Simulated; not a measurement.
# In2O3: field gradients as cell or settings change, part 3 of 4

Aim: follow the field gradients at the nuclei of In2O3 through further changes. The cell is a COD entry. Its positions were relaxed in an earlier run. Planned: z stretched by -3 %, ions relaxed; z stretched by -2 %, ions relaxed; z stretched by -1 %, ions relaxed; z stretched by +1 %, ions relaxed.

DFT, PBE, plane-wave PAW, default files, scalar-relativistic, frozen cores. The steps go on from the part before.

## 4. Z stretched by -1 %, ions relaxed

File input.yaml:

```yaml
crystal:
  lattice:
    - [2.7435, 1.5839604635, 4.7883]
    - [-2.7435, 1.5839604635, 4.7883]
    - [0.0, -3.167920927, 4.7883]
  atoms:
    - { symbol: In, position: [0.3579176274, 0.3579176274, 0.3579176274] }
    - { symbol: In, position: [0.1420823726, 0.1420823726, 0.1420823726] }
    - { symbol: In, position: [0.6420823726, 0.6420823726, 0.6420823726] }
    - { symbol: In, position: [0.8579176274, 0.8579176274, 0.8579176274] }
    - { symbol: O, position: [0.5459193592, 0.9540806408, 0.25] }
    - { symbol: O, position: [0.25, 0.5459193592, 0.9540806408] }
    - { symbol: O, position: [0.9540806408, 0.25, 0.5459193592] }
    - { symbol: O, position: [0.4540806408, 0.0459193592, 0.75] }
    - { symbol: O, position: [0.75, 0.4540806408, 0.0459193592] }
    - { symbol: O, position: [0.0459193592, 0.75, 0.4540806408] }
kpoints:
  mp_grid: { grid: [7, 7, 7] }
scf:
  occupations: { method: fermi_dirac, width: 0.02 }
hamiltonian:
  xc: pbe
  pseudopotentials: { kind: paw, frozen_core: stored }
output:
  forces: true
  stress: true
  populations: true
  efg: { quadrupole_moments_barn: { In: 0.772, O: -0.02558 } }
relax:
  f_tol: 0.02
  max_steps: 60
```

The run is started by

```sh
$ dft run input.yaml --threads 4 --pin off --max-ram 8192MiB --backend cpu --events-out ev --progress --plain --runs-dir out
```

What it wrote:

```text
Warning: output.stress: scf.convergence.dr2_threshold = 1e-7 eV (the SCF's general default) is looser than the 1e-9 eV advised for a printed stress (1e-10 eV for each atom of the cell: 10). What an SCF threshold leaves in a stress goes as its square root, and in the free energy as the threshold itself, and one threshold admits the most on a small cell: of the crystals measured, under no hybrid functional and no lock of the moments, on runs that ended without the residual-converged pass, on stresses that held no estimate of that error, the worst erred by over 100 MPa in a component at 1e-7 eV an atom and by under 5 at 1e-10. Every solve of this run answers to scf.convergence.dr2_threshold, and the tensor of one is reported: a single SCF on the reported geometry and on this run's grids (its basis.xc_grid and basis.ecutrho_ratio typed), with scf.convergence.dr2_threshold at 1e-9 eV or tighter, prints it and tightens no other solve. Else set scf.convergence.dr2_threshold to 1e-9 eV or tighter. The threshold is an SCF's pass mark: one that does not reach it within its budget of iterations ends unconverged, or closes short of it on a stop that the run arms, and scf.convergence.dr2_threshold's page says what that costs each kind of run
Warning: RAYON_NUM_THREADS=4 ignored (pool sized by the plan → 4); use --threads N
In: output.efg is read without spin–orbit coupling, which moves field gradients at and beside such atoms by some per cent and up to a factor of two; PAW files take it under magnetization.noncollinear and magnetization.spin_orbit
Engine: dft, x86_64-unknown-linux-gnu
Pseudopotentials: kind: paw
Pseudopotential: In, paw, valence charge 13, recommended cutoff 420 eV (normal), In.paw
Pseudopotential: O, paw, valence charge 6, recommended cutoff 420 eV (normal), O.paw
Functional definition: PBE
  parameter kappa = 0.804
  parameter beta = 0.06672455060314922
  exchange = pbe_x(kappa = kappa, mu = beta*pi^2/3)
  correlation = pbe_c(beta = beta)
Crystal: 10 atoms, lattice volume = 124.848 Å³
Basis set: ecut = 420 eV, 2453 PW (Γ), exchange–correlation on 80×80×80 points (8 copies of the dense FFT grid, shifted against one another)
Bands: 54, of which v1, the nominal top of the filled ones, is band 44 counted from 1 (43 counted from 0)
Symmetry: 12 space group operations
Space group: R-3c (ITA 167), of the structure as read, at distance tolerance 5.0e-5 Å
k-points: 44 of 343
Non-local potential: In, projectors of the file, l = 0: 2, l = 1: 2, l = 2: 2, l = 3: 2
Non-local potential: O, projectors of the file, l = 0: 2, l = 1: 2, l = 2: 1
PAW form: soft (Blöchl's): semilocal exchange-correlation on the pseudo side does not see the compensation charge
PAW one-centre angular grid: In, 590 points (default); XC on 64 Gauss nodes
PAW one-centre angular grid: O, 110 points (default); XC on 64 Gauss nodes
Initial density: superposition of atomic densities (neutral atoms: chi_scale 0, normalization atom), corrected by the library's trained network
Initial wavefunctions: pseudopotential atomic-orbital guess
Functional: x = pbe(κ = 0.804, μ = 0.2195149727645171), c = pbe(β = 0.06672455060314922)
SCF iter   1: F=—  HF=-25796.232528 eV  |F-HF|=—  |Δ(HF+E_count)|=         —  Δρ=9.58e-4  dr2=3.67e-4  ethr=1.77e-3  ⟨swp⟩=6.2  Hψ=9835  notcnv=0  defer=6
preconditioner: auto → Resta (q_TF=auto, 2.574 Å⁻¹)  ε∞=4.6  [insulator: Δε(μ)=1.338 eV  Ē_g=16.438 eV  σ=0.020 eV  W_gap=1.00  n_scr=32 (ndim 8)  ℏωp=31.2 eV  f_vac=0.016  D(μ)=0.00/eV (n_scr^D=0)  ε∞_Penn≈4.6]
SCF iter   2: F=—  HF=-25796.233166 eV  |F-HF|=—  |Δ(HF+E_count)|=   6.37e-4  Δρ=5.32e-4  dr2=8.50e-5  ethr=4.17e-7  ⟨swp⟩=2.8  Hψ=5424  notcnv=0  defer=169
SCF iter   3: F=—  HF=-25796.233517 eV  |F-HF|=—  |Δ(HF+E_count)|=   3.52e-4  Δρ=2.10e-4  dr2=2.24e-5  ethr=9.66e-8  ⟨swp⟩=2.0  Hψ=3128  notcnv=0  defer=169
iter 4 did not close the SCF: its close was put off for the readings that it lacked (scf_convergence_deferred on its scf_iter line)
SCF iter   4: F=-25796.233574 eV  HF=-25796.233573 eV  |F-HF|=6.97e-7  |Δ(HF+E_count)|=   5.60e-5  Δρ=3.41e-5  dr2=1.53e-6  ethr=2.55e-8  ⟨swp⟩=2.8  Hψ=4093  notcnv=0  defer=169
iter 5 did not close the SCF: its close was put off for the readings that it lacked (scf_convergence_deferred on its scf_iter line)
SCF iter   5: F=-25796.233574 eV  HF=-25796.233574 eV  |F-HF|=9.46e-8  |Δ(HF+E_count)|=   9.82e-7  Δρ=9.60e-6  dr2=1.21e-7  ethr=1.73e-9  ⟨swp⟩=3.0  Hψ=4390  notcnv=0  defer=169
SCF iter   6: F=-25796.233574 eV  HF=-25796.233574 eV  |F-HF|=3.70e-9  |Δ(HF+E_count)|=   1.16e-7  Δρ=3.20e-6  dr2=1.21e-8  ethr=1.37e-10  ⟨swp⟩=1.0  Hψ=7099  notcnv=0
SCF 1 converged in 6 iterations: F = -25796.233574 eV  dr2 = 1.21e-8
relax step   1: F+E_penalty+E_count = -25796.23357443 eV  Δ(F+E_penalty+E_count) = +0.000e0 eV  max|allowed force component| = 1.001e-1 eV/Å  Δτ_max = 0.0000 Å  (6 SCF iters, dr2 threshold 1.00e-5 eV, accepted)
Initial density: handed on by an earlier stage of this run
Initial wavefunctions: those handed on with the density
iter 1 solved again at ethr=2.39e-6 eV; its pass at ethr=3.10e-3 eV (dr2=2.10e-3 eV) is discarded
SCF iter   1: F=—  HF=-25796.235754 eV  |F-HF|=—  |Δ(HF+E_count)|=         —  Δρ=1.61e-3  dr2=2.11e-3  ethr=2.39e-6  ⟨swp⟩=2.0  Hψ=7166  notcnv=0  defer=219
preconditioner: auto → Resta (q_TF=auto, 2.574 Å⁻¹)  ε∞=4.6  [insulator: Δε(μ)=1.328 eV  Ē_g=16.420 eV  σ=0.020 eV  W_gap=1.00  n_scr=32 (ndim 8)  ℏωp=31.2 eV  f_vac=0.016  D(μ)=0.00/eV (n_scr^D=0)  ε∞_Penn≈4.6]
SCF iter   2: F=—  HF=-25796.234965 eV  |F-HF|=—  |Δ(HF+E_count)|=   7.89e-4  Δρ=6.13e-4  dr2=2.62e-4  ethr=2.39e-6  ⟨swp⟩=2.0  Hψ=3037  notcnv=0  defer=219
SCF iter   3: F=—  HF=-25796.234881 eV  |F-HF|=—  |Δ(HF+E_count)|=   8.45e-5  Δρ=9.80e-5  dr2=8.25e-6  ethr=2.98e-7  ⟨swp⟩=2.0  Hψ=3277  notcnv=0  defer=219
SCF iter   4: F=—  HF=-25796.234884 eV  |F-HF|=—  |Δ(HF+E_count)|=   3.04e-6  Δρ=4.68e-5  dr2=2.99e-6  ethr=7.12e-10  ⟨swp⟩=5.0  Hψ=9023  notcnv=0
SCF iter   5: F=-25796.234884 eV  HF=-25796.234884 eV  |F-HF|=2.74e-8  |Δ(HF+E_count)|=   4.25e-8  Δρ=1.11e-5  dr2=2.43e-7  ethr=7.12e-10  ⟨swp⟩=3.0  Hψ=8759  notcnv=0
SCF 2 converged in 5 iterations: F = -25796.234884 eV  dr2 = 2.43e-7
relax step   2: F+E_penalty+E_count = -25796.23488380 eV  Δ(F+E_penalty+E_count) = -1.309e-3 eV  max|allowed force component| = 3.710e-2 eV/Å  Δτ_max = 0.0084 Å  (5 SCF iters, dr2 threshold 6.27e-7 eV, accepted)
SCF iter   1: F=—  HF=-25796.235119 eV  |F-HF|=—  |Δ(HF+E_count)|=         —  Δρ=2.88e-4  dr2=4.83e-5  ethr=4.07e-6  ⟨swp⟩=2.2  Hψ=5295  notcnv=0  defer=219
preconditioner: auto → Resta (q_TF=auto, 2.574 Å⁻¹)  ε∞=4.6  [insulator: Δε(μ)=1.334 eV  Ē_g=16.423 eV  σ=0.020 eV  W_gap=1.00  n_scr=32 (ndim 8)  ℏωp=31.2 eV  f_vac=0.016  D(μ)=0.00/eV (n_scr^D=0)  ε∞_Penn≈4.6]
SCF iter   2: F=—  HF=-25796.235123 eV  |F-HF|=—  |Δ(HF+E_count)|=   4.01e-6  Δρ=1.52e-4  dr2=1.45e-5  ethr=5.49e-8  ⟨swp⟩=2.0  Hψ=4429  notcnv=0  defer=219
SCF iter   3: F=—  HF=-25796.235123 eV  |F-HF|=—  |Δ(HF+E_count)|=   3.42e-7  Δρ=4.25e-5  dr2=1.66e-6  ethr=1.64e-8  ⟨swp⟩=2.6  Hψ=4029  notcnv=0  defer=219
SCF iter   4: F=-25796.235123 eV  HF=-25796.235123 eV  |F-HF|=7.33e-9  |Δ(HF+E_count)|=   2.93e-7  Δρ=9.94e-6  dr2=8.26e-8  ethr=1.14e-10  ⟨swp⟩=3.0  Hψ=10250  notcnv=0
SCF 3 converged in 4 iterations: F = -25796.235123 eV  dr2 = 8.26e-8
relax step   3: F+E_penalty+E_count = -25796.23512312 eV  Δ(F+E_penalty+E_count) = -2.393e-4 eV  max|allowed force component| = 1.400e-2 eV/Å  Δτ_max = 0.0033 Å  (4 SCF iters, accepted)
NSCF: frozen V_eff on 44 k-points
the band table was solved once a step of the walk had ended and its energy, with any forces and stress, was formed, with the checks that follow a solve (10733 applications of the Hamiltonian). They found nothing against the state; the energy, forces and stress were not computed again (output.eigenvalues in the input reference)
SCF converged after 4 iterations
Free energy (F): -25796.235123 eV
Harris-Foulkes:  -25796.235123 eV  (|F-HF|=7.33e-9)
Internal energy: -25796.235123 eV  (E = F + TS)
E sigma→0 (E₀):  -25796.235123 eV
Fermi energy:    9.865515 eV
--- Per-component energies (eV) ---
  E_band       = 55.074492
  E_kinetic    = 2038.529309
  E_local      = -5814.278663  (includes V_loc(G=0)·N_el)
  E_nonlocal   = 1775.322307
  E_hartree    = 2239.472066
  E_xc         = -1299.402242
  E_vxc        = -958.157857  (∫ρ·V_xc dr)
  E_paw        = -17593.515895  (= ΣΔE_a)
  E_vpaw       = -1465.306664  (= ΣTr[D̂ρ^β])
  E_aug_tail   = 0.014550  (compensation charges beyond the density's cutoff)
  E_ewald      = -7142.376555
  E_smearing   = -0.000000  (= −TS)
  E_closure    = -0.000000  (closes the sum)
  Σ components = -25796.235123   (vs F -25796.235123, Δ=0.00e0)
--- Forces (eV/Å), atoms counted from 1 ---
  atom   1  In    -0.00000000    -0.00000000    -0.01079827
  atom   2  In    -0.00000000    -0.00000000     0.01079827
  atom   3  In     0.00000000     0.00000000     0.01079827
  atom   4  In     0.00000000     0.00000000    -0.01079827
  atom   5  O     -0.01399899     0.00000000     0.00000000
  atom   6  O      0.00699950    -0.01212348     0.00000000
  atom   7  O      0.00699950     0.01212348     0.00000000
  atom   8  O      0.01399899    -0.00000000    -0.00000000
  atom   9  O     -0.00699950     0.01212348    -0.00000000
  atom  10  O     -0.00699950    -0.01212348    -0.00000000
  max |Σ_I F_I| component: 1.56e-17 eV/Å
--- Stress (GPa, compression-positive) ---
       10.284588      -0.000000      -0.000000
       -0.000000      10.284588       0.000000
       -0.000000       0.000000       9.466000
  P = ⅓ Tr σ = 10.0117 GPa (100.117 kbar)
--- PAW observables at the nuclei: V_zz in 10²¹ V/m², potentials from the cell's mean, atoms counted from 1 ---
  atom   1  In V_zz =    +4.821501   η = 0.0000   by run symmetry: allowed   C_q = +90.0024 MHz
            electrostatic potential = -7941.945444 V   contact ρ = none
  atom   2  In V_zz =    +4.821501   η = 0.0000   by run symmetry: allowed   C_q = +90.0024 MHz
            electrostatic potential = -7941.945444 V   contact ρ = none
  atom   3  In V_zz =    +4.821501   η = 0.0000   by run symmetry: allowed   C_q = +90.0024 MHz
            electrostatic potential = -7941.945444 V   contact ρ = none
  atom   4  In V_zz =    +4.821501   η = 0.0000   by run symmetry: allowed   C_q = +90.0024 MHz
            electrostatic potential = -7941.945444 V   contact ρ = none
  atom   5  O  V_zz =    -4.464563   η = 0.5075   by run symmetry: allowed   C_q = +2.7614 MHz
            electrostatic potential = -627.897122 V   contact ρ = none
  atom   6  O  V_zz =    -4.464563   η = 0.5075   by run symmetry: allowed   C_q = +2.7614 MHz
            electrostatic potential = -627.897122 V   contact ρ = none
  atom   7  O  V_zz =    -4.464563   η = 0.5075   by run symmetry: allowed   C_q = +2.7614 MHz
            electrostatic potential = -627.897122 V   contact ρ = none
  atom   8  O  V_zz =    -4.464563   η = 0.5075   by run symmetry: allowed   C_q = +2.7614 MHz
            electrostatic potential = -627.897122 V   contact ρ = none
  atom   9  O  V_zz =    -4.464563   η = 0.5075   by run symmetry: allowed   C_q = +2.7614 MHz
            electrostatic potential = -627.897122 V   contact ρ = none
  atom  10  O  V_zz =    -4.464563   η = 0.5075   by run symmetry: allowed   C_q = +2.7614 MHz
            electrostatic potential = -627.897122 V   contact ρ = none
--- Band table (eV; the first three rows and the last of 44) ---
  k-point 0: bands = ["-8.5453", "-7.6293", "-7.6293", "-7.4163", "-7.4163", "-7.3131", "-3.1637", "-3.1637", "-3.0019", "-2.9956", "-2.9956", "-2.8745", "-2.8429", "-2.8429", "-2.7965", "-2.7965", "-2.7427", "-2.7427", "-2.6192", "-2.6153", "-2.6153", "-2.6064", "-2.3062", "-2.3062", "-1.5918", "-1.5918", "3.5082", "3.8092", "5.0803", "5.0803", "5.8239", "6.1479", "6.4599", "6.4599", "6.5921", "8.3986", "8.3986", "8.7016", "8.7795", "8.7795", "8.8939", "8.8939", "9.1210", "9.1210", "10.5001", "14.7265", "15.5512", "16.4320", "18.6073", "18.6073", "18.6415", "18.7177", "19.1294", "19.1294"]
  k-point 1: bands = ["-8.4872", "-7.6226", "-7.6176", "-7.4673", "-7.4281", "-7.3342", "-3.1503", "-3.1401", "-3.0214", "-3.0066", "-2.9794", "-2.8837", "-2.8329", "-2.8291", "-2.8105", "-2.7974", "-2.7548", "-2.7434", "-2.6400", "-2.6216", "-2.6142", "-2.5417", "-2.3263", "-2.2930", "-1.6814", "-1.6179", "3.5922", "3.8026", "4.8283", "5.3652", "5.6441", "6.2781", "6.5265", "6.7930", "6.9736", "7.7869", "8.2976", "8.3831", "8.6947", "8.6983", "8.9377", "8.9596", "9.0077", "9.0862", "11.1851", "14.9693", "15.4469", "16.2298", "17.6927", "18.1104", "18.8787", "18.8806", "19.6512", "19.6678"]
  k-point 2: bands = ["-8.3251", "-7.6249", "-7.5923", "-7.5830", "-7.4614", "-7.3870", "-3.1279", "-3.0837", "-3.0374", "-3.0108", "-2.9626", "-2.8963", "-2.8518", "-2.8302", "-2.8112", "-2.8097", "-2.7532", "-2.7362", "-2.6789", "-2.6263", "-2.6112", "-2.4222", "-2.3551", "-2.2567", "-1.8777", "-1.7122", "3.8146", "3.9297", "4.4418", "5.5559", "5.8868", "6.4356", "6.7089", "7.0429", "7.4264", "7.4366", "7.9037", "7.9805", "8.5902", "8.6120", "8.6589", "8.7083", "9.0076", "9.1671", "12.3864", "15.2384", "15.3159", "15.6939", "17.0758", "17.6745", "18.7076", "19.2475", "19.5061", "19.5787"]
  k-point 43: bands = ["-7.9992", "-7.9226", "-7.5845", "-7.5510", "-7.4838", "-7.4719", "-3.0826", "-3.0574", "-3.0531", "-3.0375", "-3.0063", "-2.9826", "-2.8868", "-2.8762", "-2.8586", "-2.8426", "-2.6675", "-2.6633", "-2.6398", "-2.6123", "-2.5267", "-2.5058", "-2.3113", "-2.2813", "-1.8432", "-1.7885", "4.1473", "4.2015", "5.2907", "5.5115", "5.9798", "6.2668", "6.3366", "6.5736", "7.1524", "7.3213", "7.7802", "7.8385", "8.2547", "8.4180", "8.7138", "8.8367", "8.9264", "8.9888", "13.7331", "14.0049", "16.2882", "16.3045", "17.2593", "17.5101", "18.4356", "18.4863", "19.5788", "19.7697"]
--- Relaxed structure (3 steps of the walk, 3 accepted, 0 SCFs on fresh bases) ---
  F+E_penalty+E_count = -25796.23512312 eV   max|allowed force component| = 1.400e-2 eV/Å
  atoms:
    - { symbol: In, position: [0.3585258519239226, 0.3585258519239226, 0.3585258519239226] }
    - { symbol: In, position: [0.14147414807607742, 0.14147414807607742, 0.14147414807607744] }
    - { symbol: In, position: [0.6414741480760774, 0.6414741480760774, 0.6414741480760774] }
    - { symbol: In, position: [0.8585258519239224, 0.8585258519239224, 0.8585258519239225] }
    - { symbol: O, position: [0.545715593214897, 0.9542844067851031, 0.2500000000000001] }
    - { symbol: O, position: [0.2500000000000001, 0.5457155932148972, 0.9542844067851031] }
    - { symbol: O, position: [0.9542844067851031, 0.25000000000000006, 0.5457155932148972] }
    - { symbol: O, position: [0.454284406785103, 0.04571559321489699, 0.75] }
    - { symbol: O, position: [0.7499999999999998, 0.45428440678510296, 0.04571559321489704] }
    - { symbol: O, position: [0.04571559321489704, 0.75, 0.45428440678510296] }
--- Löwdin populations: 10 sites ---
  site symbol       q [e]
     0     In     11.8185
     1     In     11.8185
     2     In     11.8185
     3     In     11.8185
     4      O      6.7434
     5      O      6.7434
     6      O      6.7434
     7      O      6.7434
     8      O      6.7434
     9      O      6.7434
  spilling = 0.003019 (of n_electrons = 88.000000)
```

It took 15 s on 4 threads of Intel Xeon Platinum 8259CL at 2.50GHz (Skylake/Cascade Lake), shared host; peak memory 0.7 GiB.

Step by step:

```tsv
step	energy change (eV)	largest force component (eV/Å)
1	0.0000	0.100
2	-0.0013	0.037
3	-0.0015	0.014
```

Largest displacement: 0.009 Å (atom 1 and its like, In); mean 0.004 Å.

At the end: gap on the mesh 1.33 eV, largest force 0.014 eV/Å, pressure 10.0 GPa.

Beside the values of step 2 (V_zz in 10²¹ V/m²):

```tsv
site	atoms	V_zz, step 2	V_zz, step 4	η, step 2	η, step 4
In	1, 2, 3, …	5.67	4.82	0.00	0.00
O	5, 6, 7, …	-4.34	-4.46	0.41	0.51
```

The sizes of the gradients above 0.15 moved by 15 % at In (5.67 to 4.82). With rigid cores the core electrons don't respond to the crystal's field.

(Part 3 of 4 ends here.)
